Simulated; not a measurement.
# ScBPt3: a listed cell, distorted in several ways

Aim: see how energy, forces, stress and gap of ScBPt3 answer to moves of single atoms, further strains and shifts, distortions that keep the symmetry, other functionals. Nothing is relaxed unless a step says so.

Program: an electronic-structure code. Level of theory: DFT PBE, scalar-relativistic, plane waves, PAW. These are calculated values, not measurements.

2 further runs of the same task are left out: 2 that didn't finish.

### 1 The starting structure

The structure is cubic, space group Pm-3m (No. 221). Conventional cell: a = 4.262 Å, b = 4.262 Å, c = 4.262 Å, α = 90.00°, β = 90.00°, γ = 90.00°. Around Sc (site symmetry m-3m) lie 12 Pt at 3.01 Å. B (site symmetry m-3m) has 6 Pt at 2.13 Å as nearest neighbours. Pt (site symmetry 4/mmm) is surrounded by 2 B at 2.13 Å.

Coordinates:

```
CELL_PARAMETERS angstrom
4.26216 0.00000 0.00000
0.00000 4.26216 0.00000
0.00000 0.00000 4.26216
ATOMIC_POSITIONS crystal
Sc 0.00000 0.00000 0.00000
B 0.50000 0.50000 0.50000
Pt 0.00000 0.50000 0.50000
Pt 0.50000 0.50000 0.00000
Pt 0.50000 0.00000 0.50000
```

The structure comes from the Materials Project (structure only).

### 2 Another functional, on a distorted cell: PBEsol

What differs from the listed cell: strain xx, yy, zz, yz, xz, xy = +0.1, +0.1, +0.1, +0.0, +0.0, +0.0 %.

File input.yaml:

```yaml
crystal:
  lattice:
    - [4.2644149427, 0.0, 0.0]
    - [0.0, 4.2644149427, 0.0]
    - [0.0, 0.0, 4.2644149427]
  atoms:
    - { symbol: Sc, position: [0.0, 0.0, 0.0] }
    - { symbol: B, position: [0.5, 0.5, 0.5] }
    - { symbol: Pt, position: [0.0, 0.5, 0.5] }
    - { symbol: Pt, position: [0.5, 0.5, 0.0] }
    - { symbol: Pt, position: [0.5, 0.0, 0.5] }
basis:
  ecutwfc: 420
kpoints:
  mp_grid: { grid: [8, 8, 8] }
hamiltonian:
  xc: pbesol
scf:
  occupations: { method: gaussian, width: 0.1 }
output:
  forces: true
  stress: true
  eigenvalues: true
```

Started as:

```console
dft run input.yaml --threads 1 --pin off --max-ram 1331MiB --backend cpu --events-out ev --progress --plain --runs-dir out
```

The program printed (excerpt; [...] marks lines left out):

```text
Warning: RAYON_NUM_THREADS=1 ignored (pool sized by the plan → 1); use --threads N
[...]
Pseudopotentials: kind: paw
Pseudopotential: Sc, paw, valence charge 11, recommended cutoff 420 eV (normal), Sc.paw
Pseudopotential: B, paw, valence charge 3, recommended cutoff 420 eV (normal), B.paw
Pseudopotential: Pt, paw, valence charge 18, recommended cutoff 420 eV (normal), Pt.paw
Functional definition: PBEsol
[...]
Crystal: 5 atoms, lattice volume = 77.549 Å³
Basis set: ecut = 420 eV, 1503 PW (Γ), exchange–correlation on 60×60×60 points (8 copies of the dense FFT grid, shifted against one another)
Bands: 41, of which v1, the nominal top of the filled ones, is band 34 counted from 1 (33 counted from 0)
Symmetry: 48 space group operations
Space group: Pm-3m (ITA 221), of the structure as read, at distance tolerance 4.3e-5 Å
k-points: 35 of 512
[...]
SCF iter   1: F=—  HF=-39418.597355 eV  |F-HF|=—  |Δ(HF+E_count)|=         —  Δρ=6.69e-3  dr2=3.69e-2  ethr=1.77e-3  ⟨swp⟩=5.0  Hψ=4649  notcnv=0
[...]
SCF iter   6: F=-39418.587807 eV  HF=-39418.587807 eV  |F-HF|=2.46e-8  |Δ(HF+E_count)|=   1.52e-7  Δρ=9.63e-6  dr2=7.61e-8  ethr=1.47e-10  ⟨swp⟩=7.4  Hψ=5575  notcnv=0
[...]
SCF converged after 6 iterations
Free energy (F): -39418.587807 eV
[...]
E sigma→0 (E₀):  -39418.582385 eV
Entropy (-TS):   -0.010844 eV (-2.169 meV/atom)
Fermi energy:    17.721584 eV
[...]
--- Forces (eV/Å), atoms counted from 1 ---
  atom   1  Sc    -0.00000000     0.00000000     0.00000000
  atom   2  B      0.00000000     0.00000000     0.00000000
  atom   3  Pt     0.00000000    -0.00000000     0.00000000
  atom   4  Pt     0.00000000     0.00000000    -0.00000000
  atom   5  Pt     0.00000000    -0.00000000     0.00000000
[...]
--- Stress (GPa, compression-positive) ---
       -7.703409       0.000000       0.000000
        0.000000      -7.703409       0.000000
        0.000000       0.000000      -7.703409
  P = ⅓ Tr σ = -7.7034 GPa (-77.034 kbar)
--- Band table (eV; the first three rows and the last of 35) ---
[...]
```

Wall time 9.3 s (1 thread of an x86-64 CPU, shared host); peak memory 0.42 GiB.

### 3 One atom moved

The change: atom 4 (Pt) moved by 0.04 Å.

File input.yaml:

```yaml
crystal:
  lattice:
    - [4.262156, 0.0, 0.0]
    - [0.0, 4.262156, 0.0]
    - [0.0, 0.0, 4.262156]
  atoms:
    - { symbol: Sc, position: [0.0, 0.0, 0.0] }
    - { symbol: B, position: [0.5, 0.5, 0.5] }
    - { symbol: Pt, position: [0.0, 0.5, 0.5] }
    - { symbol: Pt, position: [0.5, 0.5, 0.0105580368] }
    - { symbol: Pt, position: [0.5, 0.0, 0.5] }
basis:
  ecutwfc: 420
kpoints:
  mp_grid: { grid: [8, 8, 8] }
hamiltonian:
  xc: pbe
scf:
  occupations: { method: gaussian, width: 0.1 }
output:
  forces: true
  stress: true
  eigenvalues: true
  write_density: true
  write_potential: true
  elf: true
  volumetric_format: npy
```

Started as:

```console
dft run input.yaml --threads 1 --pin off --max-ram 1331MiB --backend cpu --events-out ev --progress --plain --runs-dir out
```

The program printed (excerpt; [...] marks lines left out):

```text
Warning: RAYON_NUM_THREADS=1 ignored (pool sized by the plan → 1); use --threads N
[...]
[... 4 set-up lines as earlier in the session ...]
Functional definition: PBE
[...]
Crystal: 5 atoms, lattice volume = 77.426 Å³
Basis set: ecut = 420 eV, 1503 PW (Γ), exchange–correlation on 60×60×60 points (8 copies of the dense FFT grid, shifted against one another)
Bands: 41, of which v1, the nominal top of the filled ones, is band 34 counted from 1 (33 counted from 0)
Symmetry: 8 space group operations
Space group: P4mm (ITA 99), of the structure as read, at distance tolerance 4.3e-5 Å
k-points: 75 of 512 (time reversal used)
[...]
SCF iter   1: F=—  HF=-39863.963471 eV  |F-HF|=—  |Δ(HF+E_count)|=         —  Δρ=3.68e-3  dr2=1.37e-2  ethr=1.77e-3  ⟨swp⟩=5.0  Hψ=9881  notcnv=0
[...]
SCF iter   6: F=-39863.963730 eV  HF=-39863.963730 eV  |F-HF|=1.57e-8  |Δ(HF+E_count)|=   3.25e-8  Δρ=6.52e-6  dr2=4.25e-8  ethr=1.47e-10  ⟨swp⟩=10.3  Hψ=18826  notcnv=0
[...]
SCF converged after 6 iterations
Free energy (F): -39863.963730 eV
[...]
E sigma→0 (E₀):  -39863.958281 eV
Entropy (-TS):   -0.010897 eV (-2.179 meV/atom)
Fermi energy:    17.920407 eV
[...]
--- Forces (eV/Å), atoms counted from 1 ---
  atom   1  Sc    -0.00000000     0.00000000     0.00744211
  atom   2  B     -0.00000000     0.00000000     0.50207034
  atom   3  Pt     0.00000000     0.00000000     0.04492860
  atom   4  Pt     0.00000000     0.00000000    -0.59937027
  atom   5  Pt    -0.00000000     0.00000000     0.04492860
[...]
--- Stress (GPa, compression-positive) ---
       -0.947775       0.000000       0.000000
        0.000000      -0.947775       0.000000
        0.000000       0.000000      -0.652792
  P = ⅓ Tr σ = -0.8494 GPa (-8.494 kbar)
--- Band table (eV; the first three rows and the last of 75) ---
[...]
```

Wall time 36 s (1 thread of an x86-64 CPU, shared host); peak memory 0.46 GiB.

Density in a lattice plane of the grid's cell (edges 4.26 and 4.26 Å, at 0.500 of the third edge), which holds B and Pt.

Ten even steps from ' ' (0.10 e/Å³) to '@' (11.98 e/Å³):
```
              ..::==**%%%%%%**==::..            
                ..::==++**++==::..              
                  ..::::--::::..                
                      ......                    
                                                
......                                      ....
----::..                                  ..::--
****==--..                              ..--==**
@@%%**==::..                          ..::==**%%
@@@@##++::..                          ..::++##@@
@@%%**==::..                          ..::==**%%
****==--..                              ..--==**
----::..                                  ..::--
......                                      ....
                                                
                    ..........                  
                  ..::--==--::..                
                ..--++**##**++--..              
              ..::==##%%@@%%##==::..            
              ..::++##@@@@@@##++::..            
```
Columns run along the first of these edges and rows up along the second, over one cell in 24 and 20 even steps from the bottom left corner. Atoms in the plane (fractional): B at (0.50, 0.50), Pt at (0.00, 0.50), Pt at (0.50, 0.01).

ELF in the same plane.

Values, 12 rows by 12 columns:
```
0.21 0.23 0.26 0.30 0.48 0.64 0.68 0.64 0.48 0.30 0.26 0.23
0.27 0.26 0.25 0.26 0.30 0.41 0.46 0.41 0.30 0.26 0.25 0.26
0.34 0.31 0.26 0.27 0.30 0.34 0.36 0.34 0.30 0.27 0.26 0.31
0.55 0.49 0.32 0.31 0.48 0.58 0.59 0.58 0.48 0.31 0.32 0.49
0.67 0.65 0.45 0.35 0.58 0.40 0.16 0.40 0.58 0.35 0.45 0.65
0.67 0.68 0.50 0.37 0.60 0.17 0.02 0.17 0.60 0.37 0.50 0.68
0.67 0.66 0.44 0.34 0.57 0.41 0.19 0.41 0.57 0.34 0.44 0.66
0.55 0.49 0.32 0.30 0.47 0.58 0.60 0.58 0.47 0.30 0.32 0.49
0.34 0.31 0.26 0.27 0.30 0.35 0.38 0.35 0.30 0.27 0.26 0.31
0.27 0.27 0.26 0.27 0.34 0.48 0.53 0.48 0.34 0.27 0.26 0.27
0.21 0.23 0.27 0.31 0.51 0.66 0.69 0.66 0.51 0.31 0.27 0.23
0.18 0.21 0.27 0.34 0.55 0.67 0.67 0.67 0.55 0.34 0.27 0.21
```
Columns run along the first of these edges and rows up along the second, over one cell in 12 and 12 even steps from the bottom left corner. Atoms in the plane (fractional): B at (0.50, 0.50), Pt at (0.00, 0.50), Pt at (0.50, 0.01).

Both are smooth fields of the valence electrons: close to the nuclei they are not physical.

The highest ELF values outside the cores: 0.62 in the shell around B, 0.8 Å from B.

Sizes of the forces (eV/Å): Sc1 0.01, B2 0.50, Pt3 0.04, Pt4 0.60, Pt5 0.04.

### 4 A distortion that keeps the symmetry

Against the listed cell: strain xx, yy, zz, yz, xz, xy = -0.2, -0.2, -0.2, +0.0, +0.0, +0.0 %.

input.yaml: that of step 3 with these lines changed.

```diff
@@ -2,5 +2,5 @@
   lattice:
-    - [4.262156, 0.0, 0.0]
-    - [0.0, 4.262156, 0.0]
-    - [0.0, 0.0, 4.262156]
+    - [4.2528644999, 0.0, 0.0]
+    - [0.0, 4.2528644999, 0.0]
+    - [0.0, 0.0, 4.2528644999]
   atoms:
@@ -9,3 +9,3 @@
     - { symbol: Pt, position: [0.0, 0.5, 0.5] }
-    - { symbol: Pt, position: [0.5, 0.5, 0.0105580368] }
+    - { symbol: Pt, position: [0.5, 0.5, 0.0] }
     - { symbol: Pt, position: [0.5, 0.0, 0.5] }
@@ -23,2 +23,3 @@
   eigenvalues: true
+  populations: true
   write_density: true
```

Started as:

```console
dft run input.yaml --threads 1 --pin off --max-ram 1331MiB --backend cpu --events-out ev --progress --plain --runs-dir out
```

The program printed (excerpt; [...] marks lines left out):

```text
Warning: RAYON_NUM_THREADS=1 ignored (pool sized by the plan → 1); use --threads N
[...]
[... 5 set-up lines as earlier in the session ...]
[...]
Crystal: 5 atoms, lattice volume = 76.921 Å³
Basis set: ecut = 420 eV, 1503 PW (Γ), exchange–correlation on 60×60×60 points (8 copies of the dense FFT grid, shifted against one another)
Bands: 41, of which v1, the nominal top of the filled ones, is band 34 counted from 1 (33 counted from 0)
[... 2 set-up lines as earlier in the session ...]
k-points: 35 of 512
[...]
SCF converged after 6 iterations
Free energy (F): -39863.978358 eV
[...]
E sigma→0 (E₀):  -39863.972919 eV
Entropy (-TS):   -0.010879 eV (-2.176 meV/atom)
Fermi energy:    18.074755 eV
[...]
--- Forces (eV/Å), atoms counted from 1 ---
  atom   1  Sc    -0.00000000     0.00000000     0.00000000
  atom   2  B      0.00000000     0.00000000     0.00000000
  atom   3  Pt     0.00000000    -0.00000000    -0.00000000
  atom   4  Pt     0.00000000     0.00000000    -0.00000000
  atom   5  Pt     0.00000000    -0.00000000     0.00000000
[...]
--- Stress (GPa, compression-positive) ---
        0.214236       0.000000       0.000000
       -0.000000       0.214236       0.000000
        0.000000       0.000000       0.214236
  P = ⅓ Tr σ = 0.2142 GPa (2.142 kbar)
--- Band table (eV; the first three rows and the last of 35) ---
[...]
--- Löwdin populations: 5 sites ---
  site symbol       q [e]
     0     Sc     10.3549
     1      B      3.9882
     2     Pt     17.7219
     3     Pt     17.7219
     4     Pt     17.7219
  spilling = 0.007225 (of n_electrons = 68.000000)
```

It took 12 s on 1 thread of an x86-64 CPU, shared host; peak memory 0.41 GiB.

Per atom:

```
atom  Löwdin electrons
 Sc1             10.35
  B2              3.99
 Pt3             17.72
 Pt4             17.72
 Pt5             17.72
```

The Löwdin counts miss 0.49 of the 68 electrons, which the atomic orbitals do not span, so they are no charges.

Density in a lattice plane of the grid's cell (edges 4.25 and 4.25 Å, at 0.500 of the third edge), which holds B and Pt.

Values in e/Å³, 12 rows by 12 columns:
```
 0.12  0.13  0.21  0.54  2.40  6.84  9.17  6.84  2.40  0.54  0.21  0.13
 0.21  0.21  0.22  0.35  0.90  2.36  3.41  2.36  0.90  0.35  0.22  0.21
 0.69  0.54  0.35  0.31  0.43  0.69  0.87  0.69  0.43  0.31  0.35  0.54
 3.53  2.40  0.90  0.43  0.43  0.58  0.68  0.58  0.43  0.43  0.90  2.40
 9.36  6.84  2.36  0.69  0.58  0.68  0.62  0.68  0.58  0.69  2.36  6.84
11.98  9.17  3.41  0.87  0.68  0.62  0.23  0.62  0.68  0.87  3.41  9.17
 9.36  6.84  2.36  0.69  0.58  0.68  0.62  0.68  0.58  0.69  2.36  6.84
 3.53  2.40  0.90  0.43  0.43  0.58  0.68  0.58  0.43  0.43  0.90  2.40
 0.69  0.54  0.35  0.31  0.43  0.69  0.87  0.69  0.43  0.31  0.35  0.54
 0.21  0.21  0.22  0.35  0.90  2.36  3.41  2.36  0.90  0.35  0.22  0.21
 0.12  0.13  0.21  0.54  2.40  6.84  9.17  6.84  2.40  0.54  0.21  0.13
 0.10  0.12  0.21  0.69  3.53  9.36 11.98  9.36  3.53  0.69  0.21  0.12
```
Columns run along the first of these edges and rows up along the second, over one cell in 12 and 12 even steps from the bottom left corner. Atoms in the plane (fractional): B at (0.50, 0.50), Pt at (0.00, 0.50), Pt at (0.50, 0.00).

ELF in the same plane.

Values, 12 rows by 12 columns:
```
0.21 0.23 0.27 0.31 0.49 0.66 0.68 0.66 0.49 0.31 0.27 0.23
0.27 0.27 0.25 0.26 0.32 0.45 0.50 0.45 0.32 0.26 0.25 0.27
0.34 0.31 0.26 0.27 0.30 0.34 0.37 0.34 0.30 0.27 0.26 0.31
0.55 0.49 0.32 0.30 0.47 0.58 0.59 0.58 0.47 0.30 0.32 0.49
0.67 0.66 0.45 0.34 0.58 0.40 0.17 0.40 0.58 0.34 0.45 0.66
0.67 0.68 0.50 0.37 0.59 0.17 0.02 0.17 0.59 0.37 0.50 0.68
0.67 0.66 0.45 0.34 0.58 0.40 0.17 0.40 0.58 0.34 0.45 0.66
0.55 0.49 0.32 0.30 0.47 0.58 0.59 0.58 0.47 0.30 0.32 0.49
0.34 0.31 0.26 0.27 0.30 0.34 0.37 0.34 0.30 0.27 0.26 0.31
0.27 0.27 0.25 0.26 0.32 0.45 0.50 0.45 0.32 0.26 0.25 0.27
0.21 0.23 0.27 0.31 0.49 0.66 0.68 0.66 0.49 0.31 0.27 0.23
0.19 0.21 0.27 0.34 0.55 0.67 0.67 0.67 0.55 0.34 0.27 0.21
```
Columns run along the first of these edges and rows up along the second, over one cell in 12 and 12 even steps from the bottom left corner. Atoms in the plane (fractional): B at (0.50, 0.50), Pt at (0.00, 0.50), Pt at (0.50, 0.00).

Both are smooth fields of the valence electrons: close to the nuclei they are not physical.

The highest ELF values outside the cores: 0.61 in the shell around B, 0.8 Å from B.

### 5 A run with other settings

input.yaml: that of step 4 with these lines changed.

```diff
@@ -19,10 +19,6 @@
   occupations: { method: gaussian, width: 0.1 }
+  max_iter: 2
 output:
   forces: true
+  eigenvalues: true
   stress: true
-  eigenvalues: true
-  populations: true
-  write_density: true
-  write_potential: true
-  elf: true
-  volumetric_format: npy
```

Started as:

```console
dft run input.yaml --threads 1 --pin off --max-ram 1331MiB --backend cpu --events-out ev --progress --plain --runs-dir out
```

The program printed:

```text
Warning: RAYON_NUM_THREADS=1 ignored (pool sized by the plan → 1); use --threads N
Engine: dft, x86_64-unknown-linux-gnu
[... 5 set-up lines as earlier in the session ...]
  parameter kappa = 0.804
  parameter beta = 0.06672455060314922
  exchange = pbe_x(kappa = kappa, mu = beta*pi^2/3)
  correlation = pbe_c(beta = beta)
Crystal: 5 atoms, lattice volume = 76.921 Å³
Basis set: ecut = 420 eV, 1503 PW (Γ), exchange–correlation on 60×60×60 points (8 copies of the dense FFT grid, shifted against one another)
Bands: 41, of which v1, the nominal top of the filled ones, is band 34 counted from 1 (33 counted from 0)
[... 2 set-up lines as earlier in the session ...]
k-points: 35 of 512
Non-local potential: Sc, projectors of the file, l = 0: 3, l = 1: 2, l = 2: 3, l = 3: 1
Non-local potential: B, projectors of the file, l = 0: 2, l = 1: 2, l = 2: 1
Non-local potential: Pt, projectors of the file, l = 0: 3, l = 1: 2, l = 2: 2, l = 3: 1
PAW form: soft (Blöchl's): semilocal exchange-correlation on the pseudo side does not see the compensation charge
PAW one-centre angular grid: Sc, 590 points (default); XC on 64 Gauss nodes
PAW one-centre angular grid: B, 110 points (default); XC on 64 Gauss nodes
PAW one-centre angular grid: Pt, 590 points (default); XC on 64 Gauss nodes
Initial density: superposition of atomic densities (neutral atoms: chi_scale 0, normalization atom), corrected by the library's trained network
Initial wavefunctions: pseudopotential atomic-orbital guess
Functional: x = pbe(κ = 0.804, μ = 0.2195149727645171), c = pbe(β = 0.06672455060314922)
SCF iter   1: F=—  HF=-39863.981076 eV  |F-HF|=—  |Δ(HF+E_count)|=         —  Δρ=3.74e-3  dr2=1.46e-2  ethr=1.77e-3  ⟨swp⟩=4.1  Hψ=11306  notcnv=0
preconditioner: auto → Kerker (q_TF=auto, 2.673 Å⁻¹)  [metal: Δε(μ)=0.130 eV  Ē_g=5.925 eV  σ=0.100 eV  W_gap=0.47  n_scr=26 (ndim 8)  ℏωp=25.4 eV  f_vac=0.000  D(μ)=2.09/eV (n_scr^D=18)]
SCF iter   2: F=—  HF=-39863.979122 eV  |F-HF|=—  |Δ(HF+E_count)|=   1.95e-3  Δρ=2.07e-3  dr2=5.06e-3  ethr=2.15e-5  ⟨swp⟩=3.0  Hψ=6853  notcnv=0
Error: did not converge after 2 iterations: dr2 = 5.06e-3 (threshold 1.00e-7), under the density mixer `msr1`, which `scf.mixing.algorithm: auto` chose by the deck's other keys (type `scf.mixing.algorithm: msr1` to keep it); raise `scf.max_iter`, which need not help a stalled SCF, or adjust the mixing (`scf.mixing`) or, under a smearing, its width (`scf.occupations.width`, in either direction: another width is another result); this SCF holds its density and magnetisation to the symmetry operations that it keeps, and cannot end on a state that breaks one of them: if the state sought breaks one, re-run with `crystal.symmetry.detect: false`, without `crystal.symmetry.time_reversal: true`, on a non-collinear deck whose state breaks time reversal, with `crystal.symmetry.time_reversal: false` beside it (there exact exchange or a DFT+U term alone can polarise the run; a magnetic state wants starting moments), where the deck allows it (that run may end on another state, and need not converge either); this run sums exchange and correlation on more points than the dense box has (`basis.xc_grid`), where a deck that converges on the dense box may not converge: try another level (where the key is left out runs that use forces, runs that use the stress, dielectric runs by a finite field, finite-displacement phonons, runs of phonons.displacement_patterns under a GGA or a meta-GGA, phonons by method: dfpt, dielectric runs by the response, runs on support functions, runs on PAW files under a meta-GGA or a hybrid on one, runs at kind: all_electron or under a hybrid on a GGA, runs under a text's formulas of a gradient, and runs on PAW files that evaluate rPW86 or Becke's exchange or LYP's correlation can take a finer level, which can go by the root key accuracy; a number is taken as typed), or, where it is served, `1`, the dense box, on which forces and the stress change with where the atoms sit on the grid; a lower level also moves a field's Born charges, by the response (dielectric, § Limitations, in the input reference) or by a finite field; under a meta-GGA, try another mixer (`scf.mixing.algorithm: anderson` or `broyden`); mind that the stability of the state on which such a run converges can go unchecked at the default of `scf.lower_state_search`; see `basis.xc_grid`, Limitations — the other mixer that `auto` picks from is left to try (`scf.mixing.algorithm: broyden`); it can need more iterations, either can converge an SCF that the other leaves open, and the two can end on different states; the input reference at `scf.mixing.algorithm` says more, and from which start to try it
```

Wall time 7.3 s (1 thread of an x86-64 CPU, shared host); peak memory 0.39 GiB.

Residual by cycle in both runs. The quantity is the density residual dr2, in eV.

```csv
cycle,this run,step 4
1,0.0146,0.0138
2,0.00506,0.00523
3,-,2.0e-4
4,-,1.4e-5
5,-,5.4e-7
6,-,4.1e-8
```

### 6 Why it ended so

After 2 cycles the loop was ended unconverged. The density residual dr2 fell from 0.0146 to 0.00506 eV (threshold 1.0e-7) and was still falling. Its numbers are not properties of the system.

The suspect setting: scf.max_iter is 2. The limit on iterations ended the loop before it was done.

What to do: delete scf.max_iter (the default then holds).

[end of part 1 of 2]
